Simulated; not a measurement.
# NiS (P6_3/mmc): further runs on one cell

Aim: for NiS (P6_3/mmc) in the cell below, make these runs: field gradients and densities at the nuclei; the cell as listed in the source.

Method: DFT PBE, scalar-relativistic, plane waves, PAW.

**1. The structure to begin with**

It takes space group P6_3/mmc (No. 194, hexagonal). The conventional cell has a = 3.450 Å, b = 3.450 Å, c = 5.192 Å, α = 90.00°, β = 90.00°, γ = 120.00°. Ni (site symmetry -3m) is surrounded by 6 S at 2.38 Å and 2 Ni at 2.60 Å. Around S (site symmetry -6m2) lie 6 Ni at 2.38 Å.

Coordinates:

```cif
data_structure
_symmetry_space_group_name_H-M 'P6_3/mmc'
_symmetry_Int_Tables_number 194
_cell_length_a 3.4496
_cell_length_b 3.4496
_cell_length_c 5.1916
_cell_angle_alpha 90.000
_cell_angle_beta 90.000
_cell_angle_gamma 120.000
_cell_volume 53.50
loop_
_atom_site_label
_atom_site_type_symbol
_atom_site_symmetry_multiplicity
_atom_site_Wyckoff_symbol
_atom_site_fract_x
_atom_site_fract_y
_atom_site_fract_z
_atom_site_occupancy
Ni1 Ni 2 a 0.00000 0.00000 0.00000 1
S1 S 2 c 0.33333 0.66667 0.25000 1
```

An earlier run at PBE left this cell at 13.375 Å³/atom and -0.01 GPa (12×12×8 mesh).

**2. Field gradients and densities at the nuclei**

File input.yaml:

```yaml
crystal:
  lattice:
    - [3.4495998079, 0.0, 0.0]
    - [-1.724799904, 2.9874410666, 0.0]
    - [0.0, 0.0, 5.1915848421]
  atoms:
    - { symbol: Ni, position: [0.0, 0.0, 0.0] }
    - { symbol: Ni, position: [0.0, 0.0, 0.5] }
    - { symbol: S, position: [0.3333333333, 0.6666666667, 0.25] }
    - { symbol: S, position: [0.6666666667, 0.3333333333, 0.75] }
basis:
  ecutwfc: 420
  ecutrho_ratio: 4
kpoints:
  mp_grid: { grid: [12, 12, 8] }
hamiltonian:
  xc: pbe
scf:
  occupations: { method: gaussian, width: 0.05 }
output:
  forces: true
  stress: true
  eigenvalues: true
  efg:
    contact_densities: true
    quadrupole_moments_barn: { Ni: 0.162, S: -0.0694 }
```

Launch:

```sh
$ dft run input.yaml --threads 2 --pin off --max-ram 5120MiB --backend cpu --events-out ev --progress --plain --runs-dir out
```

Output, cut to the lines that bear on the results:

```text
Warning: RAYON_NUM_THREADS=2 ignored (pool sized by the plan → 2); use --threads N
[...]
Pseudopotentials: kind: paw
Pseudopotential: Ni, paw, valence charge 18, recommended cutoff 420 eV (normal), Ni.paw
Pseudopotential: S, paw, valence charge 6, recommended cutoff 420 eV (normal), S.paw
Functional definition: PBE
[...]
Crystal: 4 atoms, lattice volume = 53.502 Å³
Basis set: ecut = 420 eV, 1061 PW (Γ), exchange–correlation on 48×48×72 points (8 copies of the dense FFT grid, shifted against one another)
Bands: 29, of which v1, the nominal top of the filled ones, is band 24 counted from 1 (23 counted from 0)
Symmetry: 24 space group operations
Space group: P63/mmc (ITA 194), of the structure as read, at distance tolerance 3.8e-5 Å
k-points: 95 of 1152
[...]
SCF iter   1: F=—  HF=-13484.664347 eV  |F-HF|=—  |Δ(HF+E_count)|=         —  Δρ=5.71e-3  dr2=6.02e-3  ethr=1.77e-3  ⟨swp⟩=5.2  Hψ=11181  notcnv=0
[...]
SCF iter   7: F=-13484.663443 eV  HF=-13484.663443 eV  |F-HF|=8.06e-9  |Δ(HF+E_count)|=   8.69e-8  Δρ=6.91e-6  dr2=1.71e-8  ethr=2.08e-10  ⟨swp⟩=6.2  Hψ=11339  notcnv=0
[...]
SCF converged after 7 iterations
Free energy (F): -13484.663443 eV
[...]
E sigma→0 (E₀):  -13484.661616 eV
Entropy (-TS):   -0.003652 eV (-0.913 meV/atom)
Fermi energy:    13.250086 eV
[...]
--- Forces (eV/Å), atoms counted from 1 ---
  atom   1  Ni     0.00000000    -0.00000000    -0.00000000
  atom   2  Ni     0.00000000     0.00000000     0.00000000
  atom   3  S     -0.00000000    -0.00000000    -0.00000000
  atom   4  S      0.00000000     0.00000000     0.00000000
[...]
--- Stress (GPa, compression-positive) ---
        0.015011      -0.000000      -0.000000
       -0.000000       0.015011      -0.000000
       -0.000000      -0.000000      -0.044142
  P = ⅓ Tr σ = -0.0047 GPa (-0.047 kbar)
--- PAW observables at the nuclei: V_zz in 10²¹ V/m², potentials from the cell's mean, atoms counted from 1 ---
  atom   1  Ni V_zz =    -0.125651   η = 0.0000   by run symmetry: allowed   C_q = -0.4922 MHz
            electrostatic potential = -3571.416703 V   contact ρ = 130393.299020 e/Å³
  atom   2  Ni V_zz =    -0.125651   η = 0.0000   by run symmetry: allowed   C_q = -0.4922 MHz
            electrostatic potential = -3571.416703 V   contact ρ = 130393.299020 e/Å³
  atom   3  S  V_zz =    -0.942050   η = 0.0000   by run symmetry: allowed   C_q = +1.5808 MHz
            electrostatic potential = -1637.405114 V   contact ρ = 19771.499243 e/Å³
  atom   4  S  V_zz =    -0.942050   η = 0.0000   by run symmetry: allowed   C_q = +1.5808 MHz
            electrostatic potential = -1637.405114 V   contact ρ = 19771.499243 e/Å³
--- Band table (eV; the first three rows and the last of 95) ---
[...]
```

It took 3.5 s on 2 threads of Arm Neoverse V2, shared host; peak memory 0.43 GiB.

In short: volume 13.375 Å³/atom, pressure 0.00 GPa, metallic.

```tsv
site	Vzz (10²¹ V/m²)	η	isotope	CQ (MHz)
Ni1	-0.126	0.00	61Ni	-0.49
Ni2	-0.126	0.00	61Ni	-0.49
S3	-0.942	0.00	33S	1.58
S4	-0.942	0.00	33S	1.58
```

**3. The cell as listed in the source**

input.yaml: that of step 2 with these lines changed.

```diff
@@ -2,5 +2,5 @@
   lattice:
-    - [3.4495998079, 0.0, 0.0]
-    - [-1.724799904, 2.9874410666, 0.0]
-    - [0.0, 0.0, 5.1915848421]
+    - [3.425, 0.0, 0.0]
+    - [-1.7125, 2.966137008, 0.0]
+    - [0.0, 0.0, 5.34]
   atoms:
@@ -23,2 +23,3 @@
   eigenvalues: true
+  populations: true
   efg:
```

Launch:

```sh
$ dft run input.yaml --threads 2 --pin off --max-ram 5120MiB --backend cpu --events-out ev --progress --plain --runs-dir out
```

Output, cut to the lines that bear on the results:

```text
Warning: RAYON_NUM_THREADS=2 ignored (pool sized by the plan → 2); use --threads N
[...]
[... 4 set-up lines as earlier in the session ...]
[...]
Crystal: 4 atoms, lattice volume = 54.249 Å³
Basis set: ecut = 420 eV, 1085 PW (Γ), exchange–correlation on 48×48×72 points (8 copies of the dense FFT grid, shifted against one another)
Bands: 29, of which v1, the nominal top of the filled ones, is band 24 counted from 1 (23 counted from 0)
[... 2 set-up lines as earlier in the session ...]
k-points: 95 of 1152
[...]
SCF iter   1: F=—  HF=-13484.644623 eV  |F-HF|=—  |Δ(HF+E_count)|=         —  Δρ=5.77e-3  dr2=5.30e-3  ethr=1.77e-3  ⟨swp⟩=5.1  Hψ=11139  notcnv=0
[...]
--- PAW observables at the nuclei: V_zz in 10²¹ V/m², potentials from the cell's mean, atoms counted from 1 ---
  atom   1  Ni V_zz =    +0.535325   η = 0.0000   by run symmetry: allowed   C_q = +2.0969 MHz
            electrostatic potential = -3571.160865 V   contact ρ = 130392.340675 e/Å³
  atom   2  Ni V_zz =    +0.535325   η = 0.0000   by run symmetry: allowed   C_q = +2.0969 MHz
            electrostatic potential = -3571.160865 V   contact ρ = 130392.340675 e/Å³
  atom   3  S  V_zz =    -0.603704   η = 0.0000   by run symmetry: allowed   C_q = +1.0131 MHz
            electrostatic potential = -1637.190159 V   contact ρ = 19771.396734 e/Å³
  atom   4  S  V_zz =    -0.603704   η = 0.0000   by run symmetry: allowed   C_q = +1.0131 MHz
            electrostatic potential = -1637.190159 V   contact ρ = 19771.396734 e/Å³
--- Band table (eV; the first three rows and the last of 95) ---
[...]
--- Löwdin populations: 4 sites ---
  site symbol       q [e]
     0     Ni     17.3868
     1     Ni     17.3868
     2      S      6.3997
     3      S      6.3997
  spilling = 0.008896 (of n_electrons = 48.000000)
```

It took 4.3 s on 2 threads of Arm Neoverse V2, shared host; peak memory 0.44 GiB.

This gives: volume 13.562 Å³/atom, pressure -1.78 GPa, a metal on this mesh.

```tsv
site	Vzz (10²¹ V/m²)	η	isotope	CQ (MHz)
Ni1	0.535	0.00	61Ni	2.10
Ni2	0.535	0.00	61Ni	2.10
S3	-0.604	0.00	33S	1.01
S4	-0.604	0.00	33S	1.01
```

**4. What came out**

| quantity | value |
| --- | --- |
| largest field gradient | -0.94 × 10²¹ V/m² at S3 |
| largest field gradient (listed cell) | -0.60 × 10²¹ V/m² at S3 |
| pressure at the listed cell | -1.8 GPa |

At the listed cell this level shows -1.8 GPa: it wants a smaller volume, 13.38 against 13.56 Å³/atom. Spin polarisation wasn't allowed in this run.
